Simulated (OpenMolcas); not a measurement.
# Pd³⁺ among point charges: CASSCF and CASPT2 levels and susceptibility, part 2 of 2

How does a field of 6 point charges split the states of Pd³⁺, and what χT follows?

OpenMolcas 26.06; ANO-RCC-VDZP, DKH2, active space 7 electrons in 5 orbitals (4d), orbitals: per spin and parity. Surroundings: 6 point charges of -0.85 e arranged as an octahedron (Oh), 2.01 Å from the ion. The steps go on from the part before.

## (6) CASPT2: IPEA 0.25, imaginary shift 0.1 (closed shells correlated: 4s 4p)

a.inp

```
>>> COPY JOB001 $Project.JobIph
&CASPT2
Multistate=10 1 2 3 4 5 6 7 8 9 10
NoMult
Frozen=8 6
IPEA=0.25
Imaginary=0.1
MaxIter=60
WThr=0.0 0.3 0.05
PrWF=0.5
NoMix
>>> COPY JOB002 $Project.JobIph
&CASPT2
Multistate=40 1 2 3 4 5 6 7 8 9 10 11 12 13 14 15 16 17 18 19 20 21 22
23 24 25 26 27 28 29 30 31 32 33 34 35 36 37 38 39 40
NoMult
Frozen=8 6
IPEA=0.25
Imaginary=0.1
MaxIter=60
WThr=0.0 0.3 0.05
PrWF=0.5
NoMix
```

The program printed:

```text
Orbital specifications:
      -----------------------

      Symmetry species                           1   2
                                                ag  au
      Frozen orbitals                            8   6
      Inactive orbitals                          1   3
      Active orbitals                            5   0
      Secondary orbitals                         7  13
      Deleted orbitals                           0   0
      Number of basis functions                 21  22
Type of calculation                        SS-CASPT2
      Fock operator                              state-specific
      IPEA shift                                 0.25
      Real shift                                 0.00
      Imaginary shift                            0.10
      The input orbitals will be transformed to quasi-canonical
Reference energy:       -5043.8974198675
      E2 (Non-variational):      -0.2907975267
      Shift correction:          -0.0001261882
      E2 (Variational):          -0.2909237149
      Total energy:           -5044.1883435824
      Residual norm:              0.0000000399
      Reference weight:           0.94555
      Contributions to the CASPT2 correlation energy
      Active & Virtual Only:         -0.1203162497
      One Inactive Excited:          -0.1228330742
      Two Inactive Excited:          -0.0476482028
Reference energy:       -5043.8974198675
      E2 (Non-variational):      -0.2912153548
      Shift correction:          -0.0001272725
      E2 (Variational):          -0.2913426273
      Total energy:           -5044.1887624947
      Residual norm:              0.0000000413
      Reference weight:           0.94535
      Contributions to the CASPT2 correlation energy
      Active & Virtual Only:         -0.1206099699
      One Inactive Excited:          -0.1228763514
      Two Inactive Excited:          -0.0477290335
::    CASPT2 Root  1     Total energy:  -5044.18834358
::    CASPT2 Root  2     Total energy:  -5044.18876249
::    CASPT2 Root  3     Total energy:  -5044.18851384
::    CASPT2 Root  4     Total energy:  -5044.17489709
::    CASPT2 Root  5     Total energy:  -5044.17675488
::    CASPT2 Root  6     Total energy:  -5044.17662183
::    CASPT2 Root  7     Total energy:  -5044.15783860
::    CASPT2 Root  8     Total energy:  -5044.11959440
::    CASPT2 Root  9     Total energy:  -5044.11998008
::    CASPT2 Root 10     Total energy:  -5044.11994788
Orbital specifications:
      -----------------------

      Symmetry species                           1   2
                                                ag  au
      Frozen orbitals                            8   6
      Inactive orbitals                          1   3
      Active orbitals                            5   0
      Secondary orbitals                         7  13
      Deleted orbitals                           0   0
      Number of basis functions                 21  22
Type of calculation                        SS-CASPT2
      Fock operator                              state-specific
      IPEA shift                                 0.25
      Real shift                                 0.00
      Imaginary shift                            0.10
      The input orbitals will be transformed to quasi-canonical
Reference energy:       -5043.8275265673
      E2 (Non-variational):      -0.2954269064
      Shift correction:          -0.0001271397
      E2 (Variational):          -0.2955540461
      Total energy:           -5044.1230806134
      Residual norm:              0.0000005050
      Reference weight:           0.94488
      Contributions to the CASPT2 correlation energy
      Active & Virtual Only:         -0.1214177456
      One Inactive Excited:          -0.1250937694
      Two Inactive Excited:          -0.0489153913
Reference energy:       -5043.8275265673
      E2 (Non-variational):      -0.2953538666
      Shift correction:          -0.0001269941
      E2 (Variational):          -0.2954808608
      Total energy:           -5044.1230074281
      Residual norm:              0.0000005019
      Reference weight:           0.94491
      Contributions to the CASPT2 correlation energy
      Active & Virtual Only:         -0.1214137493
      One Inactive Excited:          -0.1250253125
      Two Inactive Excited:          -0.0489148049
::    CASPT2 Root  1     Total energy:  -5044.12308061
::    CASPT2 Root  2     Total energy:  -5044.12300743
::    CASPT2 Root  3     Total energy:  -5044.11761084
::    CASPT2 Root  4     Total energy:  -5044.11775412
::    CASPT2 Root  5     Total energy:  -5044.11766349
::    CASPT2 Root  6     Total energy:  -5044.11723236
::    CASPT2 Root  7     Total energy:  -5044.11730839
::    CASPT2 Root  8     Total energy:  -5044.11728143
::    CASPT2 Root  9     Total energy:  -5044.11144330
::    CASPT2 Root 10     Total energy:  -5044.10448236
::    CASPT2 Root 11     Total energy:  -5044.10421333
::    CASPT2 Root 12     Total energy:  -5044.10447604
::    CASPT2 Root 13     Total energy:  -5044.09179221
::    CASPT2 Root 14     Total energy:  -5044.09173981
::    CASPT2 Root 15     Total energy:  -5044.09139506
::    CASPT2 Root 16     Total energy:  -5044.09237460
::    CASPT2 Root 17     Total energy:  -5044.09243239
::    CASPT2 Root 18     Total energy:  -5044.09246636
::    CASPT2 Root 19     Total energy:  -5044.08597850
::    CASPT2 Root 20     Total energy:  -5044.08592477
::    CASPT2 Root 21     Total energy:  -5044.07971586
::    CASPT2 Root 22     Total energy:  -5044.07982287
::    CASPT2 Root 23     Total energy:  -5044.07965808
::    CASPT2 Root 24     Total energy:  -5044.08263753
::    CASPT2 Root 25     Total energy:  -5044.08289541
::    CASPT2 Root 26     Total energy:  -5044.08053992
::    CASPT2 Root 27     Total energy:  -5044.08066776
::    CASPT2 Root 28     Total energy:  -5044.08073521
::    CASPT2 Root 29     Total energy:  -5044.03428526
::    CASPT2 Root 30     Total energy:  -5044.03489364
```

This run took 2.4 s in all on 1 thread of Arm Neoverse V2, shared host.

SS-CASPT2: lowest energy less the reference's lowest, -0.2911 hartree; reference weights 0.939 to 0.946.

Spin-free states, with their symmetry labels:

| state | degeneracy | E (cm-1) | free-ion L (%) |
| --- | --- | --- | --- |
| 4T1 | 3 | 0 | F (99) |
| 4T2 | 3 | 2732 | F (100) |
| 4A2 | 1 | 6738 | F (100) |
| 2E | 2 | 14375 | G (71) |
| 4T1 | 3 | 15078 | P (99) |
| 2T2 | 3 | 15553 | G (94) |
| 2T1 | 3 | 15641 | G (83) |
| 2A1 | 1 | 16921 | G (100) |
| 2T1 | 3 | 18469 | P (68) |
| 2T2 | 3 | 21095 | H (80) |
| 2T1 | 3 | 21267 | H (89) |
| 2E | 2 | 22516 | H (81) |
| 2E | 2 | 23215 | D (85) |
| 2T2 | 3 | 23680 | D (80) |
| 2T1 | 3 | 23881 | H (64) |
| 2T2 | 3 | 33809 | F (99) |
| 2T1 | 3 | 33907 | F (98) |
| 2A2 | 1 | 34419 | F (100) |
| 2T2 | 3 | 52595 | D (99) |
| 2E | 2 | 52664 | D (100) |

With spin-orbit coupling:

| E (cm-1) | Degeneracy | Label | 2S+1 | g |
| --- | --- | --- | --- | --- |
| 0 | 2 | Γ6 | 4 | 4.94 4.94 4.94 |
| 630 | 4 | Γ8 | 4 |  |
| 1870 | 4 | Γ8 | 4 |  |
| 3530 | 2 | Γ7 | 4 | 0.88 0.88 0.88 |
| 5060 | 4 | Γ8 | 4 |  |
| 5120 | 2 | Γ6 | 4 | 2.96 2.96 2.96 |
| 6310 | 2 | Γ7 | 4 | 1.08 1.08 1.08 |
| 6380 | 4 | Γ8 | 4 |  |
| 10130 | 4 | Γ8 | 4 |  |
| 15730 | 4 | Γ8 | 2 |  |
| 16010 | 4 | Γ8 | 2 |  |
| 16570 | 2 | Γ7 | 4 | 2.61 2.61 2.61 |
| 16740 | 4 | Γ8 | 4 |  |
| 17080 | 4 | Γ8 | 2 |  |
| 17900 | 2 | Γ6 | 2 | 2.91 2.91 2.91 |
| 18560 | 2 | Γ6 | 4 | 2.75 2.75 2.75 |
| 19340 | 4 | Γ8 | 2 |  |
| 19590 | 2 | Γ7 | 2 | 2.06 2.06 2.06 |
| 19910 | 2 | Γ6 | 2 | 1.85 1.85 1.85 |
| 21650 | 4 | Γ8 | 2 |  |
| 23170 | 2 | Γ7 | 2 | 3.25 3.25 3.25 |
| 23340 | 2 | Γ6 | 2 | 2.57 2.57 2.57 |
| 23430 | 4 | Γ8 | 2 |  |
| 23750 | 2 | Γ6 | 2 | 1.04 1.04 1.04 |

Powder χT (cm³ K/mol): 2.31 at 2 K, 2.33 at 5 K, 2.36 at 10 K, 2.43 at 20 K, 2.63 at 50 K, 2.96 at 100 K, 3.29 at 150 K, 3.59 at 200 K, 3.85 at 250 K, 4.05 at 300 K.

A ligand-field fit to the states below 45000 cm-1 gives 10Dq = 3279 cm-1, B = 856 cm-1 and C = 3697 cm-1 (C/B = 4.32), with a deviation of 391 cm-1.

## (7) The methods side by side

A. CASSCF
B. SS-CASPT2, IPEA 0.25, imaginary shift 0.1 (closed shells correlated: 4s 4p)

| method | ground state | first state of that spin (cm-1) | first gap with spin-orbit (cm-1) | χT at 300 K |
| --- | --- | --- | --- | --- |
| A | 4T1 | 4T2 2804 | 637.1 | 4.04 |
| B | 4T1 | 4T2 2732 | 627.6 | 4.05 |

## (8) Results

This closing draws on all 2 parts.

| quantity | value |
| --- | --- |
| method | SS-CASPT2, IPEA 0.25, imaginary shift 0.1 (closed shells correlated: 4s 4p) |
| spin-free ground state | 4T1, 3-fold in its orbital part |
| first state of the same spin within the active space | 4T2 at 2730 cm⁻¹ |
| lowest level | 2-fold Γ6, g = 4.94, 4.94, 4.94 |
| next level | 627.6 cm⁻¹ |
| χT at 300 K | 4.05 cm³ K/mol |
| effective moment at 300 K | 5.69 μB |

Cost by method:

| method | time of its own steps | time with the reference |
| --- | --- | --- |
| A. CASSCF | 9.2 s | 9.2 s |
| B. SS-CASPT2, IPEA 0.25, imaginary shift 0.1, +4s 4p | 2.4 s | 12 s |

Times are of one thread on a shared host.

In words: The spin-free ground state (4T1) comes to 99 % from free-ion F terms and keeps the highest spin of the shell. χT at 300 K is 4.05, against 1.88 cm³ K/mol for the spin alone, so orbital moment adds to it. An active space of the d shell alone favours high spin; real ions in strong fields can be low spin. A ligand-field fit to the states below 45000 cm-1 gives 10Dq = 3279 cm-1, B = 856 cm-1 and C = 3697 cm-1 (C/B = 4.32), with a deviation of 391 cm-1. CASPT2 does not keep the components of a term degenerate, and the means are used. The field of point charges can differ much from that of real complexes. With metal d orbitals alone active, the gaps between spin states are rough; where two lie within a few thousand cm-1, their order is open. Point charges carry no covalency, so the field is a model and not that of real ligands.
